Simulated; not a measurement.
## SrMg: the effect of functional

Crystal: SrMg.

```
Sr Mg
1.0
     4.07018    0.00000    0.00000
    -2.03509    3.52488    0.00000
     0.00000    0.00000   11.10990
Sr Mg
2 2
Direct
  0.33333 0.66667 0.83863
  0.66667 0.33333 0.16137
  0.66667 0.33333 0.59150
  0.33333 0.66667 0.40850
```

The cell comes from a database or a generator and needn't be the stable form of this composition.

Alike in all runs:

| Item | Value |
| --- | --- |
| Program | unnamed code |
| Task | projected density of states |
| Potentials or basis | built-in PAW |
| k mesh | 4 × 4 × 2 |
| Occupations | fermi-dirac, width 0.05 eV |
| Spin | no spin polarisation |

```tsv
functional	cutoff	pressure (GPa)	largest force (eV/Å)
LDA	420 eV (not typed: the program's choice for these potentials)	?	?
PBEsol	420 eV (not typed: the program's choice for these potentials)	-0.4	0.12
r2SCAN	500 eV (not typed: the program's choice for these potentials)	0.5	0.06
HSE06	420 eV (not typed: the program's choice for these potentials)	0.7	0.09
PBE0	420 eV (not typed: the program's choice for these potentials)	0.6	0.15
r2SCAN0	500 eV (not typed: the program's choice for these potentials)	0.8	0.15
```

**Question.** What does the run with functional LDA give?

**Answer.** Pressure -1.2 GPa; largest force 0.11 eV/Å.

Caveats: all runs use coarse meshes; the PAW data sets come from PBE, with cores solved anew for the run's functional, which leaves a small shift of forces and pressure; the density of states is complete only up to the lowest level of the last band computed; the thresholds are loose for stress (some runs).

Cost: 6 timed runs behind this (inputs of 4 atoms) needed 2.3 to 39 s of wall time each (median 14 s), on 2 threads of Arm Neoverse V2. Launch command: `dft run input.yaml --threads 2 --pin off --max-ram 5632MiB --backend cpu --events-out ev --progress --plain --runs-dir out`. The hosts were shared with other jobs. The program was a development build.
